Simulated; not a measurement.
# C₂H₄BNO: single points with varied inputs

Aim: run C₂H₄BNO under a spread of inputs, and see what each costs and gives.

Computed with an electronic-structure code, Gaussian basis. Level: the settings change from run to run.

## 1. The molecule

The geometry comes from an earlier relaxation with PBE0-D4 in a triple-zeta def2 set; it is a stationary point, not always the lowest conformer.

SMILES `N=C1BCO1`, 9 atoms, charge 0, spin multiplicity 1.

Atoms are counted from 1 here; the program's logs count them from 0.

Bond lengths: N1–C2 1.258 Å, N1–H6 1.016 Å, C2–B3 1.584 Å, C2–O5 1.378 Å, B3–C4 1.567 Å, B3–H7 1.188 Å, C4–O5 1.463 Å, C4–H8 1.095 Å, C4–H9 1.095 Å. Angles: C2–N1–H6 109.6°, N1–C2–B3 145.5°, N1–C2–O5 122.5°, B3–C2–O5 92.0°, C2–B3–C4 83.4°, C2–B3–H7 138.0°, C4–B3–H7 138.6°, B3–C4–O5 89.6°, B3–C4–H8 117.6°, B3–C4–H9 117.6°, O5–C4–H8 111.0°, O5–C4–H9 111.0°, H8–C4–H9 108.6°, C2–O5–C4 95.0°.

As a file:

```xyz
9
charge 0, multiplicity 1
N     0.8146    1.9807    0.2190
C     0.3556    0.8121    0.1370
B    -0.3252   -0.2591   -0.8110
C    -0.2783   -1.1577    0.4717
O     0.3497   -0.0583    1.2053
H     0.7214    2.4481   -0.6788
H    -0.6889   -0.3355   -1.9396
H     0.3723   -2.0377    0.4509
H    -1.2326   -1.4392    0.9282
```

## 2. r2SCAN/def2-SVPD

Set apart from the defaults: atoms shaken by 0.03 Å, a point charge of -1.00 e beside it, high accuracy.

in.yaml reads:

```yaml
crystal:
  periodic: [false, false, false]
  atoms:
    - {symbol: N, position_ang: [0.841812, 1.962982, 0.206382]}
    - {symbol: C, position_ang: [0.406871, 0.824202, 0.133355]}
    - {symbol: B, position_ang: [-0.266483, -0.267590, -0.804390]}
    - {symbol: C, position_ang: [-0.278755, -1.197126, 0.480168]}
    - {symbol: O, position_ang: [0.325347, -0.064501, 1.196100]}
    - {symbol: H, position_ang: [0.735710, 2.457847, -0.690905]}
    - {symbol: H, position_ang: [-0.666917, -0.358347, -1.955362]}
    - {symbol: H, position_ang: [0.385146, -1.993855, 0.540950]}
    - {symbol: H, position_ang: [-1.149770, -1.471276, 0.886958]}
basis:
  gaussian: {orbitals: def2-SVPD, point_charges: [{charge: -1.00, position_ang: [4.960, 0.949, 0.318]}]}
hamiltonian: {xc: {name: r2SCAN}}
accuracy: high
```

The run is started by

```sh
$ dft run in.yaml --threads 2 --pin off --events-out ev --progress --plain --max-ram 4352MiB
```

The log of the run:

```text
Functional definition: r2SCAN
  name "r2SCAN"
  cite "Furness, Kaplan, Ning, Perdew & Sun, J. Phys. Chem. Lett. 11, 8208 (2020) doi:10.1021/acs.jpclett.0c02405"
  cite "Furness, Kaplan, Ning, Perdew & Sun, J. Phys. Chem. Lett. 11, 9248 (2020) doi:10.1021/acs.jpclett.0c03077"
  parent r2scan
  parameter k0 = 0.174
  parameter k1 = 0.065
  parameter a1 = 4.9479
  exchange = r2scan_x(k0 = k0, k1 = k1, a1 = a1)
  correlation = r2scan_c
2766 factors; integrals over basis functions are off by at most 3.4e-9 eV
mean field evaluation 1: about -6335.2088 eV, gradient 5.5e1 eV
mean field evaluation 2: about -6316.5350 eV, gradient 9.7e1 eV
mean field evaluation 4: about -6341.5602 eV, gradient 1.0e1 eV
mean field evaluation 8: about -6341.8059 eV, gradient 4.5e-1 eV
mean field evaluation 16: about -6341.8113 eV, gradient 3.2e-5 eV
mean field -6341.81134834 eV, -233.0572684172 hartree, gradient 2.6e-8 eV, S^2 0.000000; 0 other end points of the search recorded, 0 dependent functions left out
reference -6341.81134960 eV, -233.0572684635 hartree; 18, 18 occupied and 117, 117 virtual orbitals, 2766 factors
Total energy: -6341.81134960 eV, -233.0572684635 hartree
```

Wall time 9.5 s (2 threads of Arm Neoverse V2, shared host); peak memory 0.53 GiB.

## 3. HSE06/cc-pVTZ

This run has coordinates scaled by 1.12, D3(BJ) dispersion.

in.yaml reads:

```yaml
crystal:
  periodic: [false, false, false]
  atoms:
    - {symbol: N, position_ang: [0.912351, 2.218392, 0.245295]}
    - {symbol: C, position_ang: [0.398298, 0.909577, 0.153484]}
    - {symbol: B, position_ang: [-0.364191, -0.290137, -0.908312]}
    - {symbol: C, position_ang: [-0.311726, -1.296610, 0.528346]}
    - {symbol: O, position_ang: [0.391651, -0.065297, 1.349956]}
    - {symbol: H, position_ang: [0.807919, 2.741904, -0.760252]}
    - {symbol: H, position_ang: [-0.771587, -0.375774, -2.172337]}
    - {symbol: H, position_ang: [0.416988, -2.282193, 0.504983]}
    - {symbol: H, position_ang: [-1.380470, -1.611943, 1.039575]}
basis:
  gaussian: {orbitals: cc-pVTZ}
hamiltonian: {xc: {name: HSE06}, dispersion: d3bj}
output: {forces: true}
```

Launched as before.

The log of the run (excerpt; [...] marks lines left out):

```text
Functional definition: HSE06
  name "HSE06"
  cite "Heyd, Scuseria & Ernzerhof, J. Chem. Phys. 118, 8207 (2003) doi:10.1063/1.1564060"
  cite "Krukau, Vydrov, Izmaylov & Scuseria, J. Chem. Phys. 125, 224106 (2006) doi:10.1063/1.2404663"
  cite "Heyd & Scuseria, J. Chem. Phys. 120, 7274 (2004) doi:10.1063/1.1668634"
  cite "Ernzerhof & Perdew, J. Chem. Phys. 109, 3313 (1998) doi:10.1063/1.476928"
  cite "Perdew, Burke & Ernzerhof, Phys. Rev. Lett. 77, 3865 (1996) doi:10.1103/PhysRevLett.77.3865"
  parent pbe
[...]
  # The whole range is PBE's own exchange, as in plane waves. The composition of these papers is wPBEh.
[...]
1143 factors; their error is unknown
106 factors; integrals over basis functions are off by at most 5.4e-7 eV
[...]
Total energy: -6341.93395690 eV, -233.0617741987 hartree
Atom 0 at     0.912351     2.218392     0.245295 Å, force    -2.655976    -5.066246    -2.595734 eV/Å
Atom 1 at     0.398298     0.909577     0.153484 Å, force     1.013306     2.074617     0.818090 eV/Å
Atom 2 at    -0.364191    -0.290137    -0.908312 Å, force     0.682902     0.129809     2.127439 eV/Å
Atom 3 at    -0.311726    -1.296610     0.528346 Å, force     0.282406     0.813874    -0.064045 eV/Å
Atom 4 at     0.391651    -0.065297     1.349956 Å, force    -1.251888     0.265290    -4.533220 eV/Å
Atom 5 at     0.807919     2.741904    -0.760252 Å, force     0.076384    -2.099248     2.881216 eV/Å
Atom 6 at    -0.771587    -0.375774    -2.172337 Å, force     0.787770     0.188286     2.416973 eV/Å
Atom 7 at     0.416988    -2.282193     0.504983 Å, force    -1.738045     2.693680     0.149795 eV/Å
Atom 8 at    -1.380470    -1.611943     1.039575 Å, force     2.803141     0.999939    -1.200514 eV/Å
Dipole moment:    -0.370566    -0.474479    -0.651343 e Å
```

Run time: 3.7 s. Hardware: 2 threads of Arm Neoverse V2, shared host; peak memory 0.46 GiB.

Largest force 6.282 eV/Å, dipole 4.26 D.

## 4. PBEsol/6-31++G**

Set apart from the defaults: atoms shaken by 0.03 Å, a grid of angular degree 47, relativity set to none.

in.yaml reads:

```yaml
crystal:
  periodic: [false, false, false]
  atoms:
    - {symbol: N, position_ang: [0.808537, 1.960649, 0.223833]}
    - {symbol: C, position_ang: [0.350394, 0.802089, 0.086627]}
    - {symbol: B, position_ang: [-0.347148, -0.248292, -0.819664]}
    - {symbol: C, position_ang: [-0.250801, -1.142742, 0.453139]}
    - {symbol: O, position_ang: [0.365190, -0.010494, 1.236231]}
    - {symbol: H, position_ang: [0.735631, 2.439306, -0.671395]}
    - {symbol: H, position_ang: [-0.700339, -0.289895, -1.930359]}
    - {symbol: H, position_ang: [0.390979, -1.994024, 0.410260]}
    - {symbol: H, position_ang: [-1.203684, -1.404799, 0.956359]}
basis:
  gaussian: {orbitals: "6-31++G**", final_grid: {core_spheres: 20, valence_spheres: 16, degree: 47}}
hamiltonian: {xc: {name: PBEsol}, pseudopotentials: {relativity: none}}
output: {forces: true}
```

Same command.

The log of the run (excerpt; [...] marks lines left out):

```text
Functional definition: PBEsol
  name "PBEsol"
  cite "Perdew et al., Phys. Rev. Lett. 100, 136406 (2008) doi:10.1103/PhysRevLett.100.136406"
  cite "Perdew, Burke & Ernzerhof, Phys. Rev. Lett. 77, 3865 (1996) doi:10.1103/PhysRevLett.77.3865"
  parent pbesol
[...]
1155 factors; their error is unknown
[...]
mean field -6318.03985024 eV, -232.1836819751 hartree, gradient 2.4e-5 eV, S^2 0.000000; 0 other end points of the search recorded, 0 dependent functions left out
[...]
reference -6318.03993016 eV, -232.1836849121 hartree; 18, 18 occupied and 101, 101 virtual orbitals, 1155 factors
Total energy: -6318.03993016 eV, -232.1836849121 hartree
Atom 0 at     0.808537     1.960649     0.223833 Å, force     0.644912     1.678319    -0.176019 eV/Å
Atom 1 at     0.350394     0.802089     0.086627 Å, force    -0.002682    -0.613170     1.631287 eV/Å
Atom 2 at    -0.347148    -0.248292    -0.819664 Å, force     0.316887    -0.198334     0.435241 eV/Å
Atom 3 at    -0.250801    -1.142742     0.453139 Å, force    -1.121481     0.978234     0.800601 eV/Å
Atom 4 at     0.365190    -0.010494     1.236231 Å, force    -0.344244    -0.850506    -1.329432 eV/Å
Atom 5 at     0.735631     2.439306    -0.671395 Å, force     0.023773     0.499310    -0.492120 eV/Å
Atom 6 at    -0.700339    -0.289895    -1.930359 Å, force    -0.359816    -0.112421    -0.790539 eV/Å
Atom 7 at     0.390979    -1.994024     0.410260 Å, force     0.842830    -1.137027     0.060334 eV/Å
Atom 8 at    -1.203684    -1.404799     0.956359 Å, force    -0.000179    -0.244405    -0.139353 eV/Å
Dipole moment:    -0.326265    -0.419581    -0.597733 e Å
```

Run time: 3 s. Hardware: 2 threads of Arm Neoverse V2, shared host.

Largest force 1.807 eV/Å, dipole 3.84 D.

## 5. HF/def2-SVP

This run has charge +1, multiplicity 2.

in.yaml reads:

```yaml
crystal:
  periodic: [false, false, false]
  atoms:
    - {symbol: N, position_ang: [0.814599, 1.980707, 0.219013]}
    - {symbol: C, position_ang: [0.355623, 0.812122, 0.137039]}
    - {symbol: B, position_ang: [-0.325170, -0.259051, -0.810993]}
    - {symbol: C, position_ang: [-0.278327, -1.157688, 0.471738]}
    - {symbol: O, position_ang: [0.349688, -0.058301, 1.205318]}
    - {symbol: H, position_ang: [0.721356, 2.448128, -0.678797]}
    - {symbol: H, position_ang: [-0.688917, -0.335512, -1.939587]}
    - {symbol: H, position_ang: [0.372311, -2.037672, 0.450878]}
    - {symbol: H, position_ang: [-1.232562, -1.439235, 0.928192]}
basis:
  gaussian: {orbitals: def2-SVP}
total_charge: 1
magnetization: {spin_polarized: true, initial_magnetization: 1}
hamiltonian: {xc: {name: HF}}
output: {forces: true}
```

Launched as before.

The log of the run (excerpt; [...] marks lines left out):

```text
Functional definition: HF
  name "HF"
  cite "Fock, Z. Phys. 61, 126 (1930) doi:10.1007/BF01340294"
  parent pbe
[...]
915 factors; integrals over basis functions are off by at most 1.3e-3 eV
[...]
mean field -6299.13477343 eV, -231.4889332165 hartree, gradient 1.6e-5 eV, S^2 0.989938; 3 other end points of the search recorded, 0 dependent functions left out
[...]
reference -6299.13477343 eV, -231.4889332165 hartree; 18, 17 occupied and 72, 73 virtual orbitals, 915 factors
Total energy: -6299.13477343 eV, -231.4889332165 hartree
Atom 0 at     0.814599     1.980707     0.219013 Å, force     0.712133     1.558355     0.444099 eV/Å
Atom 1 at     0.355623     0.812122     0.137039 Å, force    -0.719106    -1.999937     0.085478 eV/Å
Atom 2 at    -0.325170    -0.259051    -0.810993 Å, force    -0.323805    -0.114109    -0.951019 eV/Å
Atom 3 at    -0.278327    -1.157688     0.471738 Å, force    -0.781077    -1.639124    -0.570672 eV/Å
Atom 4 at     0.349688    -0.058301     1.205318 Å, force     0.502353     1.453851    -0.129025 eV/Å
Atom 5 at     0.721356     2.448128    -0.678797 Å, force     0.142677     0.185118     0.247837 eV/Å
Atom 6 at    -0.688917    -0.335512    -1.939587 Å, force     0.083107     0.056818     0.210189 eV/Å
Atom 7 at     0.372311    -2.037672     0.450878 Å, force     0.139803     0.268941     0.346869 eV/Å
Atom 8 at    -1.232562    -1.439235     0.928192 Å, force     0.243915     0.230088     0.316245 eV/Å
Dipole moment:    -0.292363    -0.362224    -0.528792 e Å
```

Run time: 3.2 s. Hardware: 2 threads of Arm Neoverse V2, shared host.

Largest force 2.127 eV/Å, ⟨S²⟩ 0.990. The spin excess of 0.24 shows a contaminated determinant.

[end of part 1 of 2]
